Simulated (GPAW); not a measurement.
# TlIO3 (Pm-3m) in GPAW: convergence with plane-wave cutoff (eV)

Aim: find how far plane-wave cutoff (eV) must go before the results for TlIO3 settle, at PBE. This setting moves, with any that are tied to it; all else stays.

Everything below comes from runs of GPAW 26.7.0. Logs are shortened: lines on timing, memory, paths and dates and some standing lists are left out, and cuts for length are marked. The log counts tension as positive stress, the text compression.

**1. The structure**

Symmetry: Pm-3m, No. 221, cubic system. Conventional cell: a = 4.250 Å, b = 4.250 Å, c = 4.250 Å, α = 90.00°, β = 90.00°, γ = 90.00°. Tl (site symmetry m-3m) has 12 O at 3.00 Å as nearest neighbours. Around I (site symmetry m-3m) lie 6 O at 2.12 Å. O (site symmetry 4/mmm) has 2 I at 2.12 Å as nearest neighbours.

The cell comes from a database or a generator and needn't be the stable form of this composition.

**2. With plane-wave cutoff (eV) 300**

Contents of run.py:

```python
from ase.dft.bandgap import bandgap
from ase.io import read, write
from ase.units import GPa
from gpaw import GPAW, PW

atoms = read('TlIO3.xyz')

calc = GPAW(mode=PW(300),
            xc='PBE',
            kpts={'size': (5, 5, 5), 'gamma': True},
            occupations={'name': 'fermi-dirac', 'width': 0.05},
            nbands=33,
            convergence={'density': 1e-05, 'energy': 1e-05},
            maxiter=100,
            txt='gpaw.txt')
atoms.calc = calc
energy = atoms.get_potential_energy()
forces = atoms.get_forces()
stress = atoms.get_stress()
calc.write('gs.gpw')
write('result.traj', atoms)
print(f'Energy: {energy:.6f} eV')
print('Forces (eV/A):')
print(forces.round(4))
print('Stress (GPa):', (stress / GPa).round(3))
print('Fermi level:', round(calc.get_fermi_level(), 4), 'eV')
print(f'Gap: {bandgap(calc)[0]:.4f} eV, direct: {bandgap(calc, direct=True)[0]:.4f} eV')
```

Contents of TlIO3.xyz:

```xyz
5
Lattice="4.2496670000 0.0000000000 0.0000000000 0.0000000000 4.2496670000 0.0000000000 0.0000000000 0.0000000000 4.2496670000" Properties=species:S:1:pos:R:3 pbc="T T T"
Tl     0.0000000000      0.0000000000      0.0000000000
I      2.1248335000      2.1248335000      2.1248335000
O      0.0000000000      2.1248335000      2.1248335000
O      2.1248335000      2.1248335000      0.0000000000
O      2.1248335000      0.0000000000      2.1248335000
```

Potentials or basis: GPAW PAW data sets (gpaw-data 1.2.1), pw.

The run is started by

```
> OMP_NUM_THREADS=1 python run.py
```

Run time: 7.7 s. Hardware: 1 thread of Arm Neoverse V2, shared host; peak memory 0.14 GiB.

What came out:

```
Free energy            : 0.7780 eV
Pressure               : -108.9 GPa
Band gap on the k mesh : 0.84 eV, indirect (least direct gap 1.62 eV)
```

**3. With plane-wave cutoff (eV) 350**

Changes to run.py since step 2:

```diff
@@ -7,3 +7,3 @@
 
-calc = GPAW(mode=PW(300),
+calc = GPAW(mode=PW(350),
             xc='PBE',
```

TlIO3.xyz is that of step 2.

Potentials or basis: GPAW PAW data sets (gpaw-data 1.2.1), pw.

The run is started by

```
> OMP_NUM_THREADS=1 python run.py
```

Wall time 8 s (1 thread of Arm Neoverse V2, shared host); peak memory 0.15 GiB.

Results:

* Free energy: -9.7590 eV
* Pressure: -68.8 GPa
* Band gap on the k mesh: 0.90 eV, indirect (least direct gap 1.73 eV)

**4. With plane-wave cutoff (eV) 400**

Changes to run.py since step 3:

```diff
@@ -7,3 +7,3 @@
 
-calc = GPAW(mode=PW(350),
+calc = GPAW(mode=PW(400),
             xc='PBE',
```

TlIO3.xyz is that of step 3.

The run is started by

```
> OMP_NUM_THREADS=1 python run.py
```

It took 8.8 s on 1 thread of Arm Neoverse V2, shared host; peak memory 0.15 GiB.

Results:

| Property | Result |
| --- | --- |
| Free energy | -15.0403 eV |
| Pressure | -41.5 GPa |
| Band gap on the k mesh | 0.96 eV, indirect (least direct gap 1.78 eV) |

**5. With plane-wave cutoff (eV) 500**

Changes to run.py since step 4:

```diff
@@ -7,3 +7,3 @@
 
-calc = GPAW(mode=PW(400),
+calc = GPAW(mode=PW(500),
             xc='PBE',
```

TlIO3.xyz is that of step 4.

The run is started by

```
> OMP_NUM_THREADS=1 python run.py
```

Run time: 13 s. Hardware: 1 thread of Arm Neoverse V2, shared host; peak memory 0.16 GiB.

What came out:

| Item | Value |
| --- | --- |
| Free energy | -19.3947 eV |
| Pressure | -11.1 GPa |
| Band gap on the k mesh | 0.98 eV, indirect (least direct gap 1.84 eV) |

**6. With plane-wave cutoff (eV) 600**

Changes to run.py since step 5:

```diff
@@ -7,3 +7,3 @@
 
-calc = GPAW(mode=PW(500),
+calc = GPAW(mode=PW(600),
             xc='PBE',
```

TlIO3.xyz is that of step 5.

Potentials or basis: GPAW PAW data sets (gpaw-data 1.2.1), pw.

The run is started by

```
> OMP_NUM_THREADS=1 python run.py
```

Wall time 13 s (1 thread of Arm Neoverse V2, shared host); peak memory 0.17 GiB.

It converged, with:

| Quantity | Value |
| --- | --- |
| Free energy | -20.3961 eV |
| Pressure | -1.4 GPa |
| Band gap on the k mesh | 1.00 eV, indirect (least direct gap 1.86 eV) |

**7. With plane-wave cutoff (eV) 700**

Changes to run.py since step 6:

```diff
@@ -7,3 +7,3 @@
 
-calc = GPAW(mode=PW(600),
+calc = GPAW(mode=PW(700),
             xc='PBE',
```

TlIO3.xyz is that of step 6.

The run is started by

```
> OMP_NUM_THREADS=1 python run.py
```

Wall time 18 s (1 thread of Arm Neoverse V2, shared host); peak memory 0.19 GiB.

It converged, with:

| Item | Value |
| --- | --- |
| Free energy | -20.6140 eV |
| Pressure | 1.5 GPa |
| Band gap on the k mesh | 1.00 eV, indirect (least direct gap 1.86 eV) |

**8. With plane-wave cutoff (eV) 800**

Changes to run.py since step 7:

```diff
@@ -7,3 +7,3 @@
 
-calc = GPAW(mode=PW(700),
+calc = GPAW(mode=PW(800),
             xc='PBE',
```

TlIO3.xyz is that of step 7.

The run is started by

```
> OMP_NUM_THREADS=1 python run.py
```

Run time: 20 s. Hardware: 1 thread of Arm Neoverse V2, shared host; peak memory 0.2 GiB.

Results (log left out):

```yaml
Free_energy: -20.6489 eV
Pressure: 2.2 GPa
Band_gap_on_the_k_mesh: 1.00 eV, indirect (least direct gap 1.86 eV)
```

**9. With plane-wave cutoff (eV) 1000**

Changes to run.py since step 8:

```diff
@@ -7,3 +7,3 @@
 
-calc = GPAW(mode=PW(800),
+calc = GPAW(mode=PW(1000),
             xc='PBE',
```

TlIO3.xyz is that of step 8.

Potentials or basis: GPAW PAW data sets (gpaw-data 1.2.1), pw.

The run is started by

```
> OMP_NUM_THREADS=1 python run.py
```

Wall time 24 s (1 thread of Arm Neoverse V2, shared host); peak memory 0.24 GiB.

It converged, with:

* Free energy: -20.6527 eV
* Pressure: 2.3 GPa
* Band gap on the k mesh: 1.00 eV, indirect (least direct gap 1.86 eV)

**10. With plane-wave cutoff (eV) 1200**

Changes to run.py since step 9:

```diff
@@ -7,3 +7,3 @@
 
-calc = GPAW(mode=PW(1000),
+calc = GPAW(mode=PW(1200),
             xc='PBE',
```

TlIO3.xyz is that of step 9.

Potentials or basis: GPAW PAW data sets (gpaw-data 1.2.1), pw.

The run is started by

```
> OMP_NUM_THREADS=1 python run.py
```

gpaw.txt:

```text
__  _  _
 | _ |_)|_||  |
 |__||  | ||/\| - 26.7.0

Input parameters:
  mode=PW(ecut=1200.0),
  convergence={'density': 1e-05, 'energy': 1e-05},
  kpts=MonkhorstPack(size=(5, 5, 5), gamma=True),
  maxiter=100,
  nbands=33,
  occupations=Occupations(name='fermi-dirac', width=0.05),
  xc=XC(name='PBE')

Diagonalizing LCAO Hamiltonian
Converting LCAO to pw mode
    .---------.
   /|         |
  / |         |
 *  |         |
 |O |  I      |
 |  .---------.
 | /  O      /
 |/    O    /
 Tl--------*

Atoms  # Å, Bohr magnetons
|   | symbol |        x |        y |        z |    initial magnetic moments |
|---|--------|----------|----------|----------|-----------------------------|
| 0 |     Tl | 0.000000 | 0.000000 | 0.000000 | ( 0.0000,  0.0000,  0.0000) |
| 1 |      I | 2.124833 | 2.124833 | 2.124833 | ( 0.0000,  0.0000,  0.0000) |
| 2 |      O | 0.000000 | 2.124833 | 2.124833 | ( 0.0000,  0.0000,  0.0000) |
| 3 |      O | 2.124833 | 2.124833 | 0.000000 | ( 0.0000,  0.0000,  0.0000) |
| 4 |      O | 2.124833 | 0.000000 | 2.124833 | ( 0.0000,  0.0000,  0.0000) |

Unit cell  # Å
| periodic |        x |        y |        z |  lengths |    angles |
|----------|----------|----------|----------|----------|-----------|
|      yes | 4.249667 | 0.000000 | 0.000000 | 4.249667 | 90.000000 |
|      yes | 0.000000 | 4.249667 | 0.000000 | 4.249667 | 90.000000 |
|      yes | 0.000000 | 0.000000 | 4.249667 | 4.249667 | 90.000000 |

Number of symmetries: 48
Symmetry operations  # r_c * U_cc + t_c -> r_c
|    | kind |            matrix            |
|----|------|------------------------------|
|  0 |  E   |  1, 0, 0,  0, 1, 0,  0, 0, 1 |
|  1 |  σ   |  1, 0, 0,  0, 1, 0,  0, 0,-1 |
|  2 |  σ   |  1, 0, 0,  0, 0, 1,  0, 1, 0 |
|  3 |  C4  |  1, 0, 0,  0, 0, 1,  0,-1, 0 |
|  4 |  C4  |  1, 0, 0,  0, 0,-1,  0, 1, 0 |
|  5 |  σ   |  1, 0, 0,  0, 0,-1,  0,-1, 0 |
|  6 |  σ   |  1, 0, 0,  0,-1, 0,  0, 0, 1 |
|  7 |  C2  |  1, 0, 0,  0,-1, 0,  0, 0,-1 |
|  8 |  σ   |  0, 1, 0,  1, 0, 0,  0, 0, 1 |
|  9 |  C2  |  0, 1, 0,  1, 0, 0,  0, 0,-1 |
| 10 |  C3  |  0, 1, 0,  0, 0, 1,  1, 0, 0 |
| 11 |  S6  |  0, 1, 0,  0, 0, 1, -1, 0, 0 |
| 12 |  S6  |  0, 1, 0,  0, 0,-1,  1, 0, 0 |
| 13 |  C3  |  0, 1, 0,  0, 0,-1, -1, 0, 0 |
| 14 |  C4  |  0, 1, 0, -1, 0, 0,  0, 0, 1 |
| 15 |  S4  |  0, 1, 0, -1, 0, 0,  0, 0,-1 |
| 16 |  C3  |  0, 0, 1,  1, 0, 0,  0, 1, 0 |
| 17 |  S6  |  0, 0, 1,  1, 0, 0,  0,-1, 0 |
| 18 |  σ   |  0, 0, 1,  0, 1, 0,  1, 0, 0 |
| 19 |  C4  |  0, 0, 1,  0, 1, 0, -1, 0, 0 |
| 20 |  C2  |  0, 0, 1,  0,-1, 0,  1, 0, 0 |
| 21 |  S4  |  0, 0, 1,  0,-1, 0, -1, 0, 0 |
| 22 |  S6  |  0, 0, 1, -1, 0, 0,  0, 1, 0 |
| 23 |  C3  |  0, 0, 1, -1, 0, 0,  0,-1, 0 |
| 24 |  S6  |  0, 0,-1,  1, 0, 0,  0, 1, 0 |
| 25 |  C3  |  0, 0,-1,  1, 0, 0,  0,-1, 0 |
| 26 |  C4  |  0, 0,-1,  0, 1, 0,  1, 0, 0 |
| 27 |  σ   |  0, 0,-1,  0, 1, 0, -1, 0, 0 |
| 28 |  S4  |  0, 0,-1,  0,-1, 0,  1, 0, 0 |
| 29 |  C2  |  0, 0,-1,  0,-1, 0, -1, 0, 0 |
| 30 |  C3  |  0, 0,-1, -1, 0, 0,  0, 1, 0 |
| 31 |  S6  |  0, 0,-1, -1, 0, 0,  0,-1, 0 |
| 32 |  C4  |  0,-1, 0,  1, 0, 0,  0, 0, 1 |
| 33 |  S4  |  0,-1, 0,  1, 0, 0,  0, 0,-1 |
| 34 |  S6  |  0,-1, 0,  0, 0, 1,  1, 0, 0 |
| 35 |  C3  |  0,-1, 0,  0, 0, 1, -1, 0, 0 |
| 36 |  C3  |  0,-1, 0,  0, 0,-1,  1, 0, 0 |
| 37 |  S6  |  0,-1, 0,  0, 0,-1, -1, 0, 0 |
| 38 |  σ   |  0,-1, 0, -1, 0, 0,  0, 0, 1 |
| 39 |  C2  |  0,-1, 0, -1, 0, 0,  0, 0,-1 |
| 40 |  σ   | -1, 0, 0,  0, 1, 0,  0, 0, 1 |
| 41 |  C2  | -1, 0, 0,  0, 1, 0,  0, 0,-1 |
| 42 |  C2  | -1, 0, 0,  0, 0, 1,  0, 1, 0 |
| 43 |  S4  | -1, 0, 0,  0, 0, 1,  0,-1, 0 |
| 44 |  S4  | -1, 0, 0,  0, 0,-1,  0, 1, 0 |
| 45 |  C2  | -1, 0, 0,  0, 0,-1,  0,-1, 0 |
| 46 |  C2  | -1, 0, 0,  0,-1, 0,  0, 0, 1 |
| 47 |  i   | -1, 0, 0,  0,-1, 0,  0, 0,-1 |

BZ-sampling:
  Number of BZ points: 125
  Number of IBZ points: 10

  Monkhorst-Pack size: [5, 5, 5]
  Monkhorst-Pack shift: [0, 0, 0]

K-points  # in reciprocal-cell coordinates
|   |                                coordinates |     weight |
|---|--------------------------------------------|------------|
| 0 | (  0.00000000,   0.00000000,   0.00000000) | 0.00800000 |
| 1 | (  0.20000000,   0.00000000,   0.00000000) | 0.04800000 |
| 2 | (  0.20000000,   0.20000000,   0.00000000) | 0.09600000 |
| 3 | (  0.20000000,   0.20000000,   0.20000000) | 0.06400000 |
| 4 | (  0.40000000,   0.00000000,   0.00000000) | 0.04800000 |
| 5 | (  0.40000000,   0.20000000,   0.00000000) | 0.19200000 |
| 6 | (  0.40000000,   0.20000000,   0.20000000) | 0.19200000 |
| 7 | (  0.40000000,   0.40000000,   0.00000000) | 0.09600000 |
| 8 | (  0.40000000,   0.40000000,   0.20000000) | 0.19200000 |
| 9 | (  0.40000000,   0.40000000,   0.40000000) | 0.06400000 |

Plane wave coefficients: 7283
Cutoff: 1200.0 eV

Spin-components: 1 (collinear spins)
Bands:           33
Projectors:      26
Spin-degeneracy: 2
Datatype:        complex128

Parallelization:
  kpt:    1
  domain: 1
  band:   1

Density:
  Valence electrons: 38.0
  Components: 1
  Grid points: [35 35 35]
  Charge: 0.0  # |e|

Potential:
  Grid points: [35 35 35]

species:
  Tl:
    name:    Thallium
    Z:       81.0
    valence: 13
    core:    68
    charge:  0.0  # [|e|]
    compensation charges:
      type: gauss
      rc: 0.38  # [Å]
      lmax: 2
    cutoffs:
      filter: 2.11  # [Å]
      core: 2.55  # [Å]
    projectors
    | kind |    occ | energy [eV] | rcut [Å] |
    |------|--------|-------------|----------|
    |   6s |  2.000 |      -9.493 |    1.212 |
    |   6p |  1.000 |      -2.379 |    1.270 |
    |   5d | 10.000 |     -15.517 |    1.191 |
    |    s |        |      17.718 |    1.212 |
    |    p |        |      24.832 |    1.270 |
    |    d |        |      11.695 |    1.191 |

    Using partial waves for Tl as LCAO basis

  I:
    name:    Iodine
    Z:       53.0
    valence: 7
    core:    46
    charge:  0.0  # [|e|]
    compensation charges:
      type: gauss
      rc: 0.37  # [Å]
      lmax: 2
    cutoffs:
      filter: 2.06  # [Å]
      core: 2.90  # [Å]
    projectors
    | kind |    occ | energy [eV] | rcut [Å] |
    |------|--------|-------------|----------|
    |   5s |  2.000 |     -17.382 |    1.164 |
    |   5p |  5.000 |      -7.088 |    1.164 |
    |    s |        |       9.829 |    1.164 |
    |    p |        |      20.123 |    1.164 |
    |    d |        |       0.000 |    1.164 |

    Using partial waves for I as LCAO basis

  O:
    name:    Oxygen
    Z:       8.0
    valence: 6
    core:    2
    charge:  0.0  # [|e|]
    compensation charges:
      type: gauss
      rc: 0.21  # [Å]
      lmax: 2
    cutoffs:
      filter: 1.17  # [Å]
      core: 0.83  # [Å]
    projectors
    | kind |    occ | energy [eV] | rcut [Å] |
    |------|--------|-------------|----------|
    |   2s |  2.000 |     -23.961 |    0.688 |
    |   2p |  4.000 |      -9.029 |    0.598 |
    |    s |        |       3.251 |    0.688 |
    |    p |        |      18.182 |    0.598 |
    |    d |        |       0.000 |    0.619 |

    Using partial waves for O as LCAO basis

Reference energy: -749708.332841  # eV

eigensolver:
  PPCG
  Converge bands: occupied
  niter=2

density mixing:
  MSR1-Mixer
  Pratt-step length: 0.05
  Maximum mixing coefficient: 0.75
  Old densities: 10
  SVD Regularization: 0.005
  Good broyden scale: 1.0
  Trust region scale: 1.0
  Backstep threshold: 4.0
  History deletion threshold: 6.0
  Fourier metric: weight=20.0, sigma=0.015

occupation numbers:
  Fermi-Dirac:
    width: 0.0500  # eV

poisson solver:
  ecut: 9600.0  # eV

xc functional:
  name: PBE with 2 nearest neighbor stencil

convergence criteria:
- Maximum integral of absolute [dens]ity change: 1e-05 electrons / valence electron
- Maximum [total energy] change in last 3 cyles: 1e-05 eV / valence electron
- Maximum integral of absolute [eigenst]ate change: 4e-08 eV^2 / valence electron
maximum number of iterations: 100

SCF iterations
|iter     | |      energy | eigst |  dens |
|---------|-|-------------|-------|-------|
|iter:   1| |  -26.638035 | +0.04 |       |
|iter:   2| |  -24.890401 | -1.35 | -0.83 |
|iter:   3| |  -20.716126 | -1.10 | -0.89 |
|iter:   4| |  -20.663685 | -2.93 | -1.52 |
|iter:   5| |  -20.654108 | -3.33 | -1.76 |
|iter:   6| |  -20.654339 | -4.61 | -2.47 |
|iter:   7| |  -20.654389c| -6.00 | -3.14 |
|iter:   8| |  -20.654394c| -6.86 | -3.63 |
|iter:   9| |  -20.654394c| -7.62c| -4.72 |
|iter:  10| |  -20.654394c| -8.01c| -5.05c|

Converged in 10 steps
Energy contributions relative to reference atoms: (reference = -749708.332841)

Energy contributions:
  Kinetic:          18.131737
  Coulomb:         -14.477994
  Zero:              0.787401
  External:          0.000000
  Xc:              -25.095532
  Entropy:          -0.000012
  Spinorbit:         0.000000
  ----------------------------
  Free energy:     -20.654400
  Extrapolated:    -20.654394

dipole moment: (-29.596372, -29.596372, -29.596372)  # |e|*Ang

Fermi level: 6.433
Eigenvalues  # (at kpt = [0.000, 0.000, 0.000])
| band index |      eig [eV] | occ [0-2] |
|------------|---------------|-----------|
|          0 |       -13.986 |     2.000 |
|        ... |               |           |
|         11 |        -2.033 |     2.000 |
|         12 |         2.739 |     2.000 |
|         13 |         4.026 |     2.000 |
|         14 |         4.026 |     2.000 |
|         15 |         4.026 |     2.000 |
|         16 |         4.338 |     2.000 |
[... 8 lines left out ...]
|         25 |        15.380 |     0.000 |
|         26 |        15.380 |     0.000 |
|        ... |               |           |
|         32 |        25.055 |     0.000 |

Gap: 1.001 eV
Transition (v -> c):
  (s=0, k=7, n=18, [0.40, 0.40, 0.00]) -> (s=0, k=9, n=19, [0.40, 0.40, 0.40])
Direct/indirect transitions are different
Direct gap: 1.858 eV
Transition at: (s=0, k=7, n=18, [0.40, 0.40, 0.00])

Forces  # eV/Ang
|        x |        y |        z |
|----------|----------|----------|
|  0.00000 |  0.00000 |  0.00000 |  # Tl   0
| -0.00000 |  0.00000 |  0.00000 |  # I    1
| -0.00000 |  0.00000 |  0.00000 |  # O    2
|  0.00000 |  0.00000 | -0.00000 |  # O    3
|  0.00000 | -0.00000 |  0.00000 |  # O    4

Stress tensor  # eV/Ang^3
|         x |         y |         z |
|-----------|-----------|-----------|
| -0.014281 |  0.000000 |  0.000000 |
|  0.000000 | -0.014281 |  0.000000 |
|  0.000000 |  0.000000 | -0.014281 |

# Writing to gs.gpw (mode='')
```

Run time: 38 s. Hardware: 1 thread of Arm Neoverse V2, shared host; peak memory 0.27 GiB.

What came out:

```yaml
Free_energy: -20.6544 eV
Pressure: 2.3 GPa
Band_gap_on_the_k_mesh: 1.00 eV, indirect (least direct gap 1.86 eV)
```

**11. Result**

| plane-wave cutoff (eV) | energy less the tightest run, at zero smearing (meV/atom) | pressure (GPa) | gap on the mesh (eV) | SCF cycles | CPU time (s) | peak memory (GiB) |
| --- | --- | --- | --- | --- | --- | --- |
| 300 | 4286.48 | -108.87 | 0.838 | 10 | 7.7 | 0.14 |
| 350 | 2179.08 | -68.78 | 0.902 | 11 | 8 | 0.15 |
| 400 | 1122.83 | -41.46 | 0.959 | 11 | 8.8 | 0.15 |
| 500 | 251.93 | -11.13 | 0.985 | 11 | 13 | 0.16 |
| 600 | 51.67 | -1.36 | 1.000 | 10 | 13 | 0.17 |
| 700 | 8.09 | 1.53 | 1.000 | 10 | 18 | 0.19 |
| 800 | 1.09 | 2.19 | 1.000 | 10 | 20 | 0.2 |
| 1000 | 0.33 | 2.29 | 1.000 | 10 | 24 | 0.24 |
| 1200 | 0.00 | 2.29 | 1.001 | 10 | 38 | 0.27 |

Against the tightest run, the energy stays within 1 meV/atom from 1000 on; the pressure stays within 0.1 GPa from 800 on; the gap on the mesh stays within 0.01 eV from 600 on. The tightest run that finished is the yardstick and may itself not be fully converged.

Caveats: spin-orbit coupling is left out, which as a rule narrows the gap of such compounds by several tenths of an eV; an odd mesh through Γ misses points on the zone boundary, where band edges often lie.
